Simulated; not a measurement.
# CH5BFN: one molecule under many settings

How do the results and run time of CH5BFN respond when the settings are drawn wide?

Computed with an electronic-structure code, Gaussian basis. Level: the settings change from run to run.

## 1. The relaxed structure

The structure was relaxed beforehand with PBE0-D4 in a triple-zeta def2 set.

9 atoms, charge 0, spin multiplicity 1.

Atoms are counted from 1 here; the program's logs count them from 0.

Bond lengths: B1–C2 1.547 Å, B1–H5 1.217 Å, B1–H6 1.212 Å, B1–H7 1.217 Å, C2–N3 1.306 Å, C2–F4 1.315 Å, N3–H8 1.009 Å, N3–H9 1.006 Å. Angles: C2–B1–H5 105.4°, C2–B1–H6 109.0°, C2–B1–H7 105.2°, H5–B1–H6 114.3°, H5–B1–H7 108.1°, H6–B1–H7 114.1°, B1–C2–N3 127.1°, B1–C2–F4 121.9°, N3–C2–F4 111.0°, C2–N3–H8 122.3°, C2–N3–H9 117.6°, H8–N3–H9 120.1°.

## 2. B3LYP/cc-pVTZ

This run has charge +1, multiplicity 2, D3(BJ) dispersion.

in.yaml reads:

```yaml
crystal:
  periodic: [false, false, false]
  atoms:
    - {symbol: B, position_ang: [-0.136864, 1.057865, -0.508429]}
    - {symbol: C, position_ang: [0.128713, -0.438495, -0.219877]}
    - {symbol: N, position_ang: [0.086460, -1.036325, 0.940331]}
    - {symbol: F, position_ang: [0.440065, -1.286699, -1.175421]}
    - {symbol: H, position_ang: [-1.033288, 1.073754, -1.331110]}
    - {symbol: H, position_ang: [-0.405447, 1.619434, 0.531603]}
    - {symbol: H, position_ang: [0.877293, 1.463538, -1.045587]}
    - {symbol: H, position_ang: [0.275361, -2.022117, 1.046418]}
    - {symbol: H, position_ang: [-0.143695, -0.477054, 1.744871]}
basis:
  gaussian: {orbitals: cc-pVTZ}
total_charge: 1
magnetization: {spin_polarized: true, initial_magnetization: 1}
hamiltonian: {xc: {name: B3LYP}, dispersion: d3bj}
output: {forces: true}
```

Launch:

```bash
$ dft run in.yaml --threads 2 --pin off --events-out ev --progress --plain --max-ram 4352MiB
```

The program printed, shortened:

```text
Functional definition: B3LYP
  name "B3LYP"
  cite "Stephens, Devlin, Chabalowski & Frisch, J. Phys. Chem. 98, 11623 (1994) doi:10.1021/j100096a001"
  cite "Becke, Phys. Rev. A 38, 3098 (1988) doi:10.1103/PhysRevA.38.3098"
  cite "Lee, Yang & Parr, Phys. Rev. B 37, 785 (1988) doi:10.1103/PhysRevB.37.785"
  cite "Vosko, Wilk & Nusair, Can. J. Phys. 58, 1200 (1980) doi:10.1139/p80-159"
[...]
997 factors; their error is unknown
[...]
mean field -5992.93871944 eV, -220.2364357797 hartree, gradient 5.3e-6 eV, S^2 0.761187; 4 other end points of the search recorded, 0 dependent functions left out
[...]
reference -5992.93894189 eV, -220.2364439544 hartree; 16, 15 occupied and 174, 175 virtual orbitals, 997 factors
Total energy: -5993.16326791 eV, -220.2446877837 hartree
Atom 0 at    -0.136864     1.057865    -0.508429 Å, force    -0.536904    -0.544629     3.969524 eV/Å
Atom 1 at     0.128713    -0.438495    -0.219877 Å, force     0.438069    -2.427748     0.437186 eV/Å
Atom 2 at     0.086460    -1.036325     0.940331 Å, force    -0.136503     1.041685    -0.538184 eV/Å
Atom 3 at     0.440065    -1.286699    -1.175421 Å, force    -0.124389     0.596783     0.004979 eV/Å
Atom 4 at    -1.033288     1.073754    -1.331110 Å, force     0.034840     0.867340    -1.884530 eV/Å
Atom 5 at    -0.405447     1.619434     0.531603 Å, force     0.134321    -0.129465    -0.587565 eV/Å
Atom 6 at     0.877293     1.463538    -1.045587 Å, force     0.191334     0.920433    -1.859631 eV/Å
Atom 7 at     0.275361    -2.022117     1.046418 Å, force     0.067122    -0.362865     0.034387 eV/Å
Atom 8 at    -0.143695    -0.477054     1.744871 Å, force    -0.067890     0.038465     0.423834 eV/Å
Dipole moment:    -0.095458     0.116875     0.526001 e Å
```

It took 15 s on 2 threads of Arm Neoverse V1, shared host; peak memory 0.57 GiB.

Largest force 4.043 eV/Å, ⟨S²⟩ 0.761.

## 3. B2GP-PLYP/6-31++G**

Edit in.yaml of step 2 so:

```diff
@@ -13,6 +13,3 @@
 basis:
-  gaussian: {orbitals: cc-pVTZ}
-total_charge: 1
-magnetization: {spin_polarized: true, initial_magnetization: 1}
-hamiltonian: {xc: {name: B3LYP}, dispersion: d3bj}
-output: {forces: true}
+  gaussian: {orbitals: "6-31++G**"}
+hamiltonian: {xc: {name: B2GP-PLYP}}
```

Same command.

The program printed, shortened:

```text
Functional definition: B2GP-PLYP
  name "B2GP-PLYP"
  cite "Karton, Tarnopolsky, Lamère, Schatz & Martin, J. Phys. Chem. A 112, 12868 (2008) doi:10.1021/jp801805p"
  cite "Becke, Phys. Rev. A 38, 3098 (1988) doi:10.1103/PhysRevA.38.3098"
  cite "Lee, Yang & Parr, Phys. Rev. B 37, 785 (1988) doi:10.1103/PhysRevB.37.785"
[...]
943 factors; integrals over basis functions are off by at most 1.3e-3 eV
[...]
mean field -5987.36894061 eV, -220.0317501831 hartree, gradient 2.4e-6 eV, S^2 0.000000; 0 other end points of the search recorded, 0 dependent functions left out
4 core orbitals not correlated: weight in the atoms' cores, before any rotation towards them, 1.000 or more for the frozen orbitals, at most 0.000 for the correlated occupied ones
reference -5987.36909051 eV, -220.0317556918 hartree; 12, 12 occupied and 90, 90 virtual orbitals, 943 factors
second order -18.36257832 eV of doubles, -0.00000000 eV of singles
Total energy: -5993.97961870 eV, -220.2746881221 hartree
```

Run time: 2.5 s. Hardware: 2 threads of Arm Neoverse V1, shared host.

## 4. PBE0/def2-TZVP

This run has D3(BJ) with three-body dispersion.

Edit in.yaml of step 3 so:

```diff
@@ -13,3 +13,3 @@
 basis:
-  gaussian: {orbitals: "6-31++G**"}
-hamiltonian: {xc: {name: B2GP-PLYP}}
+  gaussian: {orbitals: def2-TZVP}
+hamiltonian: {xc: {name: PBE0}, dispersion: d3bjatm}
```

Launched as before.

The program printed:

```text
Functional definition: PBE0
  name "PBE0"
  cite "Adamo & Barone, J. Chem. Phys. 110, 6158 (1999) doi:10.1063/1.478522"
  cite "Perdew, Burke & Ernzerhof, Phys. Rev. Lett. 77, 3865 (1996) doi:10.1103/PhysRevLett.77.3865"
  parent pbe
  parameter a = 0.25
  parameter kappa = 0.804
  parameter beta = 0.06672455060314922
  exchange = (1 - a)*pbe_x(kappa = kappa, mu = beta*pi^2/3) + a*exact_x
  correlation = pbe_c(beta = beta)
880 factors; their error is unknown
mean field evaluation 1: about -5991.0533 eV, gradient 5.1e1 eV
mean field evaluation 2: about -5991.1577 eV, gradient 5.0e1 eV
mean field evaluation 4: about -5996.7214 eV, gradient 1.9e0 eV
mean field evaluation 8: about -5996.7282 eV, gradient 2.3e-2 eV
mean field evaluation 16: about -5996.7423 eV, gradient 2.0e-5 eV
mean field -5996.74234831 eV, -220.3762165624 hartree, gradient 2.0e-5 eV, S^2 0.000000; 0 other end points of the search recorded, 0 dependent functions left out
reference -5996.74237726 eV, -220.3762176262 hartree; 16, 16 occupied and 138, 138 virtual orbitals, 880 factors
Total energy: -5996.85302254 eV, -220.3802837653 hartree
```

It took 2 s on 2 threads of Arm Neoverse V1, shared host.

## 5. SVWN5/STO-3G

Options: unrestricted orbitals.

Edit in.yaml of step 4 so:

```diff
@@ -13,3 +13,5 @@
 basis:
-  gaussian: {orbitals: def2-TZVP}
-hamiltonian: {xc: {name: PBE0}, dispersion: d3bjatm}
+  gaussian: {orbitals: STO-3G}
+magnetization: {spin_polarized: true, initial_magnetization: 0}
+hamiltonian: {xc: {name: SVWN5}}
+output: {forces: true}
```

The command is unchanged.

The program printed, shortened:

```text
Functional definition: SVWN5
  name "SVWN5"
  cite "Dirac, Proc. Camb. Phil. Soc. 26, 376 (1930) doi:10.1017/S0305004100016108"
  cite "Slater, Phys. Rev. 81, 385 (1951) doi:10.1103/PhysRev.81.385"
  cite "Vosko, Wilk & Nusair, Can. J. Phys. 58, 1200 (1980) doi:10.1139/p80-159"
[...]
350 factors; integrals over basis functions are off by at most 1.1e-4 eV
[...]
mean field -5871.80951309 eV, -215.7850195507 hartree, gradient 2.4e-5 eV, S^2 0.000000; 0 other end points of the search recorded, 0 dependent functions left out
[...]
reference -5871.80953145 eV, -215.7850202254 hartree; 16, 16 occupied and 9, 9 virtual orbitals, 350 factors
Total energy: -5871.80953145 eV, -215.7850202254 hartree
Atom 0 at    -0.136864     1.057865    -0.508429 Å, force    -0.149627     0.663283     0.138593 eV/Å
Atom 1 at     0.128713    -0.438495    -0.219877 Å, force    -0.241744     3.058773    -2.732976 eV/Å
Atom 2 at     0.086460    -1.036325     0.940331 Å, force    -0.118139    -0.859650     2.061688 eV/Å
Atom 3 at     0.440065    -1.286699    -1.175421 Å, force     0.482884    -1.251887    -1.579933 eV/Å
Atom 4 at    -1.033288     1.073754    -1.331110 Å, force     0.674425     0.058034     0.607807 eV/Å
Atom 5 at    -0.405447     1.619434     0.531603 Å, force     0.237432    -0.463826    -0.971315 eV/Å
Atom 6 at     0.877293     1.463538    -1.045587 Å, force    -0.787801    -0.237720     0.388225 eV/Å
Atom 7 at     0.275361    -2.022117     1.046418 Å, force     0.354583    -1.987890     0.397317 eV/Å
Atom 8 at    -0.143695    -0.477054     1.744871 Å, force    -0.452014     1.020882     1.690595 eV/Å
Dipole moment:     0.136689    -1.072653     0.591735 e Å
```

It took 0.6 s on 2 threads of Arm Neoverse V1, shared host.

Largest force 4.109 eV/Å, dipole 5.92 D, ⟨S²⟩ 0.000.

## 6. LC-wPBE/def2-TZVP

Options: high accuracy.

Edit in.yaml of step 5 so:

```diff
@@ -13,5 +13,5 @@
 basis:
-  gaussian: {orbitals: STO-3G}
-magnetization: {spin_polarized: true, initial_magnetization: 0}
-hamiltonian: {xc: {name: SVWN5}}
+  gaussian: {orbitals: def2-TZVP}
+hamiltonian: {xc: {name: LC-wPBE}}
+accuracy: high
 output: {forces: true}
```

The command is unchanged.

The program printed, shortened:

```text
Functional definition: LC-wPBE
  name "LC-wPBE"
  cite "Vydrov & Scuseria, J. Chem. Phys. 125, 234109 (2006) doi:10.1063/1.2409292"
  cite "Heyd & Scuseria, J. Chem. Phys. 120, 7274 (2004) doi:10.1063/1.1668634"
  cite "Ernzerhof & Perdew, J. Chem. Phys. 109, 3313 (1998) doi:10.1063/1.476928"
  cite "Perdew, Burke & Ernzerhof, Phys. Rev. Lett. 77, 3865 (1996) doi:10.1103/PhysRevLett.77.3865"
  parent pbe
[...]
2838 factors; integrals over basis functions are off by at most 3.8e-9 eV
561 factors; integrals over basis functions are off by at most 2.3e-9 eV
[...]
mean field -5999.73580114 eV, -220.4862239250 hartree, gradient 4.1e-8 eV, S^2 0.000000; 0 other end points of the search recorded, 0 dependent functions left out
[...]
reference -5999.73580114 eV, -220.4862239250 hartree; 16, 16 occupied and 138, 138 virtual orbitals, 2838 factors
Total energy: -5999.73580114 eV, -220.4862239250 hartree
Atom 0 at    -0.136864     1.057865    -0.508429 Å, force    -0.017661     0.234881    -0.187873 eV/Å
Atom 1 at     0.128713    -0.438495    -0.219877 Å, force     0.036399    -0.314534     0.203603 eV/Å
Atom 2 at     0.086460    -1.036325     0.940331 Å, force     0.006627     0.090100    -0.177337 eV/Å
Atom 3 at     0.440065    -1.286699    -1.175421 Å, force    -0.018982     0.066963     0.034219 eV/Å
Atom 4 at    -1.033288     1.073754    -1.331110 Å, force     0.051395    -0.024550     0.098442 eV/Å
Atom 5 at    -0.405447     1.619434     0.531603 Å, force     0.012468    -0.039392    -0.034279 eV/Å
Atom 6 at     0.877293     1.463538    -1.045587 Å, force    -0.065120    -0.048864     0.081018 eV/Å
Atom 7 at     0.275361    -2.022117     1.046418 Å, force     0.003857     0.003482    -0.031670 eV/Å
Atom 8 at    -0.143695    -0.477054     1.744871 Å, force    -0.008983     0.031913     0.013878 eV/Å
Dipole moment:     0.090861    -0.967621     0.757696 e Å
```

Wall time 12 s (2 threads of Arm Neoverse V1, shared host); peak memory 0.63 GiB.

Largest force 0.376 eV/Å, dipole 5.92 D.

(Part 1 of 2 ends here.)
